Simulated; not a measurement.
# CaSb4: further runs on a relaxed guess, part 3 of 4

The task, for CaSb4: compute bands, density of states and charges, tighten the relaxation, test it by its phonons and see how the gap depends on the functional.

DFT PBE, scalar-relativistic, plane waves, PAW.

## 6. The same system, input altered

input.yaml reads:

```yaml
crystal:
  lattice:
    - [5.0465729099, -2.1301356529, 0.0278660849]
    - [5.0465729099, 2.1301356529, 0.0278660849]
    - [-4.6600088803, 0.0, 7.8885718985]
  atoms:
    - { symbol: Ca, position: [0.5, 0.5, 0.0] }
    - { symbol: Sb, position: [0.831948393, 0.831948393, 0.4141391684] }
    - { symbol: Sb, position: [0.7101570505, 0.7101570505, 0.8241885895] }
    - { symbol: Sb, position: [0.2898429495, 0.2898429495, 0.1758114105] }
    - { symbol: Sb, position: [0.168051607, 0.168051607, 0.5858608316] }
basis:
  ecutwfc: 420
kpoints:
  mp_grid: { grid: [10, 10, 6] }
hamiltonian:
  xc: pbe
scf:
  occupations: { method: fermi_dirac, width: 0.15 }
  max_iter: 3
output:
  forces: true
  eigenvalues: true
  stress: true
```

The run is started by

```sh
> dft run input.yaml --threads 1 --pin off --max-ram 2560MiB --backend cpu --events-out ev --progress --plain --runs-dir out
```

What it wrote:

```text
Warning: RAYON_NUM_THREADS=1 ignored (pool sized by the plan → 1); use --threads N
band count auto-derived: 43 (N_el = 70.0; filled up to band 35; 42 by the electrons, moments and atoms)
Engine: dft, aarch64-unknown-linux-gnu
Pseudopotentials: kind: paw
Pseudopotential: Ca, paw, valence charge 10, recommended cutoff 420 eV (normal), Ca.paw
Pseudopotential: Sb, paw, valence charge 15, recommended cutoff 420 eV (normal), Sb.paw
Functional definition: PBE
  parameter kappa = 0.804
  parameter beta = 0.06672455060314922
  exchange = pbe_x(kappa = kappa, mu = beta*pi^2/3)
  correlation = pbe_c(beta = beta)
Crystal: 5 atoms, lattice volume = 170.156 Å³
Basis set: ecut = 420 eV, 3323 PW (Γ), exchange–correlation on 80×80×128 points (8 copies of the dense FFT grid, shifted against one another)
Bands: 43, of which v1, the nominal top of the filled ones, is band 35 counted from 1 (34 counted from 0)
Symmetry: 4 space group operations
Space group: C2/m (ITA 12), of the structure as read, at distance tolerance 5.5e-5 Å
k-points: 172 of 600
Non-local potential: Ca, projectors of the file, l = 0: 3, l = 1: 2, l = 2: 2
Non-local potential: Sb, projectors of the file, l = 0: 2, l = 1: 2, l = 2: 2, l = 3: 2
PAW form: soft (Blöchl's): semilocal exchange-correlation on the pseudo side does not see the compensation charge
PAW one-centre angular grid: Ca, 110 points (default); XC on 64 Gauss nodes
PAW one-centre angular grid: Sb, 590 points (default); XC on 64 Gauss nodes
Initial density: superposition of atomic densities (neutral atoms: chi_scale 0, normalization atom), corrected by the library's trained network
Initial wavefunctions: pseudopotential atomic-orbital guess
Functional: x = pbe(κ = 0.804, μ = 0.2195149727645171), c = pbe(β = 0.06672455060314922)
SCF iter   1: F=—  HF=-27756.247590 eV  |F-HF|=—  |Δ(HF+E_count)|=         —  Δρ=1.37e-3  dr2=5.14e-3  ethr=1.77e-3  ⟨swp⟩=6.7  Hψ=76667  notcnv=0
preconditioner: auto → LDOS  [metal: Δε(μ)=0.004 eV  Ē_g=7.185 eV  σ=0.150 eV  W_gap=0.01  n_scr=30 (ndim 8)  ℏωp=13.4 eV  f_vac=0.032  D(μ)=1.20/eV (n_scr^D=2)  β→1.0]
SCF iter   2: F=—  HF=-27756.249566 eV  |F-HF|=—  |Δ(HF+E_count)|=   1.98e-3  Δρ=7.16e-4  dr2=2.29e-3  ethr=7.35e-6  ⟨swp⟩=6.0  Hψ=36399  notcnv=0
SCF iter   3: F=—  HF=-27756.249091 eV  |F-HF|=—  |Δ(HF+E_count)|=   4.74e-4  Δρ=2.47e-4  dr2=2.59e-4  ethr=3.27e-6  ⟨swp⟩=5.1  Hψ=41714  notcnv=0
Error: did not converge after 3 iterations: dr2 = 2.59e-4 (threshold 1.00e-7), under the density mixer `msr1`, which `scf.mixing.algorithm: auto` chose by the deck's other keys (type `scf.mixing.algorithm: msr1` to keep it); raise `scf.max_iter`, which need not help a stalled SCF, or adjust the mixing (`scf.mixing`) or, under a smearing, its width (`scf.occupations.width`, in either direction: another width is another result); this SCF holds its density and magnetisation to the symmetry operations that it keeps, and cannot end on a state that breaks one of them: if the state sought breaks one, re-run with `crystal.symmetry.detect: false`, without `crystal.symmetry.time_reversal: true`, on a non-collinear deck whose state breaks time reversal, with `crystal.symmetry.time_reversal: false` beside it (there exact exchange or a DFT+U term alone can polarise the run; a magnetic state wants starting moments), where the deck allows it (that run may end on another state, and need not converge either); this run sums exchange and correlation on more points than the dense box has (`basis.xc_grid`), where a deck that converges on the dense box may not converge: try another level (where the key is left out runs that use forces, runs that use the stress, dielectric runs by a finite field, finite-displacement phonons, runs of phonons.displacement_patterns under a GGA or a meta-GGA, phonons by method: dfpt, dielectric runs by the response, runs on support functions, runs on PAW files under a meta-GGA or a hybrid on one, runs at kind: all_electron or under a hybrid on a GGA, runs under a text's formulas of a gradient, and runs on PAW files that evaluate rPW86 or Becke's exchange or LYP's correlation can take a finer level, which can go by the root key accuracy; a number is taken as typed), or, where it is served, `1`, the dense box, on which forces and the stress change with where the atoms sit on the grid; a lower level also moves a field's Born charges, by the response (dielectric, § Limitations, in the input reference) or by a finite field; under a meta-GGA, try another mixer (`scf.mixing.algorithm: anderson` or `broyden`); mind that the stability of the state on which such a run converges can go unchecked at the default of `scf.lower_state_search`; see `basis.xc_grid`, Limitations — the other mixer that `auto` picks from is left to try (`scf.mixing.algorithm: broyden`); it can need more iterations, either can converge an SCF that the other leaves open, and the two can end on different states; the input reference at `scf.mixing.algorithm` says more, and from which start to try it
```

Run time: 53 s. Hardware: 1 thread of Arm Neoverse V2, shared host; peak memory 0.96 GiB.

Convergence of the two runs. The quantity is the density residual dr2, in eV.

| cycle | this run | step 5 |
| --- | --- | --- |
| 1 | 0.00514 | 0.0109 |
| 2 | 0.00229 | 0.0159 |
| 3 | 2.6e-4 | 3.5e-4 |
| 4 | - | 1.8e-4 |
| 5 | - | 2.2e-5 |
| 6 | - | 1.1e-6 |
| 7 | - | 3.2e-8 |

## 7. Diagnosis

The SCF did not converge in 3 cycles. The density residual dr2 fell from 0.00514 to 2.6e-4 eV (threshold 1.0e-7) and was still falling. Its numbers are not properties of the system.

The suspect setting: scf.max_iter is 3. The limit on iterations ended the loop before it was done.

The cure: delete scf.max_iter (the default then holds).

## 8. Zone-centre modes

input.yaml reads:

```yaml
crystal:
  lattice:
    - [5.0465729099, -2.1301356529, 0.0278660849]
    - [5.0465729099, 2.1301356529, 0.0278660849]
    - [-4.6600088803, 0.0, 7.8885718985]
  atoms:
    - { symbol: Ca, position: [0.5, 0.5, 0.0] }
    - { symbol: Sb, position: [0.831948393, 0.831948393, 0.4141391684] }
    - { symbol: Sb, position: [0.7101570505, 0.7101570505, 0.8241885895] }
    - { symbol: Sb, position: [0.2898429495, 0.2898429495, 0.1758114105] }
    - { symbol: Sb, position: [0.168051607, 0.168051607, 0.5858608316] }
basis:
  ecutwfc: 420
kpoints:
  mp_grid: { grid: [10, 10, 6] }
hamiltonian:
  xc: pbe
scf:
  occupations: { method: fermi_dirac, width: 0.15 }
output:
  eigenvalues: true
phonons:
  method: dfpt
  eigenvectors: true
```

The run is started by

```sh
> dft run input.yaml --threads 1 --pin off --max-ram 2560MiB --backend cpu --events-out ev --progress --plain --runs-dir out
```

What it wrote:

```text
Warning: RAYON_NUM_THREADS=1 ignored (pool sized by the plan → 1); use --threads N
band count auto-derived: 43 (N_el = 70.0; filled up to band 35; 42 by the electrons, moments and atoms)
zone centre: on kpoints.mp_grid the ground state, and the responses unless they are solved on pairs of k-points, stand on 172 of the mesh's 600 k-points, reduced under 2 symmetry operations, with k and −k counted as one. Each operation leaves every solved displacement unchanged or reverses it
[... 9 set-up lines as earlier in the session ...]
Crystal: 5 atoms, lattice volume = 170.156 Å³
Basis set: ecut = 420 eV, 3323 PW (Γ), exchange–correlation on 80×80×128 points (8 copies of the dense FFT grid, shifted against one another)
Bands: 43, of which v1, the nominal top of the filled ones, is band 35 counted from 1 (34 counted from 0)
[... 1 set-up line as earlier in the session ...]
k-points: 172 of 600 (irreducible under 2 space group operations, time reversal used)
[... 8 set-up lines as earlier in the session ...]
SCF iter   1: F=—  HF=-27756.245302 eV  |F-HF|=—  |Δ(HF+E_count)|=         —  Δρ=1.52e-3  dr2=1.11e-2  ethr=1.77e-3  ⟨swp⟩=10.1  Hψ=35387  notcnv=0
preconditioner: auto → LDOS  [metal: Δε(μ)=0.005 eV  Ē_g=7.185 eV  σ=0.150 eV  W_gap=0.01  n_scr=30 (ndim 8)  ℏωp=13.4 eV  f_vac=0.032  D(μ)=1.20/eV (n_scr^D=2)  β→1.0]
SCF iter   2: F=—  HF=-27756.251954 eV  |F-HF|=—  |Δ(HF+E_count)|=   6.65e-3  Δρ=1.28e-3  dr2=1.54e-2  ethr=1.59e-5  ⟨swp⟩=2.6  Hψ=16607  notcnv=0
SCF iter   3: F=—  HF=-27756.249068 eV  |F-HF|=—  |Δ(HF+E_count)|=   2.89e-3  Δρ=3.35e-4  dr2=3.33e-4  ethr=1.59e-5  ⟨swp⟩=3.0  Hψ=14256  notcnv=0
SCF iter   4: F=—  HF=-27756.249014 eV  |F-HF|=—  |Δ(HF+E_count)|=   5.43e-5  Δρ=1.83e-4  dr2=1.69e-4  ethr=4.75e-7  ⟨swp⟩=2.0  Hψ=13450  notcnv=0
SCF iter   5: F=—  HF=-27756.248989 eV  |F-HF|=—  |Δ(HF+E_count)|=   2.54e-5  Δρ=6.76e-5  dr2=2.05e-5  ethr=2.41e-7  ⟨swp⟩=3.0  Hψ=13457  notcnv=0
SCF iter   6: F=—  HF=-27756.248982 eV  |F-HF|=—  |Δ(HF+E_count)|=   6.59e-6  Δρ=1.39e-5  dr2=1.00e-6  ethr=2.92e-8  ⟨swp⟩=2.0  Hψ=13004  notcnv=0
SCF iter   7: F=—  HF=-27756.249071 eV  |F-HF|=—  |Δ(HF+E_count)|=   8.93e-5  Δρ=3.23e-6  dr2=3.22e-8  ethr=1.43e-9  ⟨swp⟩=3.0  Hψ=14338  notcnv=0
SCF iter   8: F=—  HF=-27756.249071 eV  |F-HF|=—  |Δ(HF+E_count)|=   3.39e-9  Δρ=9.80e-7  dr2=2.21e-9  ethr=4.60e-11  ⟨swp⟩=3.0  Hψ=14067  notcnv=0
SCF iter   9: F=—  HF=-27756.249071 eV  |F-HF|=—  |Δ(HF+E_count)|=  7.28e-11  Δρ=2.56e-7  dr2=3.77e-10  ethr=3.15e-12  ⟨swp⟩=2.0  Hψ=11583  notcnv=0
SCF iter  10: F=—  HF=-27756.249071 eV  |F-HF|=—  |Δ(HF+E_count)|=    0.00e0  Δρ=7.53e-8  dr2=1.02e-11  ethr=1.00e-12  ⟨swp⟩=2.0  Hψ=8592  notcnv=0
SCF iter  11: F=-27756.249071 eV  HF=-27756.249071 eV  |F-HF|=3.64e-12  |Δ(HF+E_count)|=    0.00e0  Δρ=2.55e-8  dr2=9.35e-13  ethr=1.00e-12  ⟨swp⟩=6.3  Hψ=30563  notcnv=0
SCF 1 converged in 11 iterations: F = -27756.249071 eV  dr2 = 9.35e-13
DFPT response loops at Γ: preconditioner auto → Kerker (q_TF=auto, 2.353 Å⁻¹) (partly filled bands, converged f_vac=0.030); β = 1.00, the filter's whole step (`scf.mixing.beta` (0.50) is not read by the response loops under this deck's `scf.mixing.preconditioner`; to damp them name `kerker` or `kerker_dos`, under which they read `scf.mixing.beta`, and type it under 1.00, their step now; both keys bind the ground state too); Broyden in place of MSR1
the response loops of the zone centre start from zero, take more passes and end by a threshold: the memory limit or budget leaves too little room for the subspace of the ground state's own states beside the solves, or none could be made (phonons.method)
```

Wall time 15 min (1 thread of Arm Neoverse V2, shared host).

It was stopped at the time limit.

(Continued in part 4 of 4.)
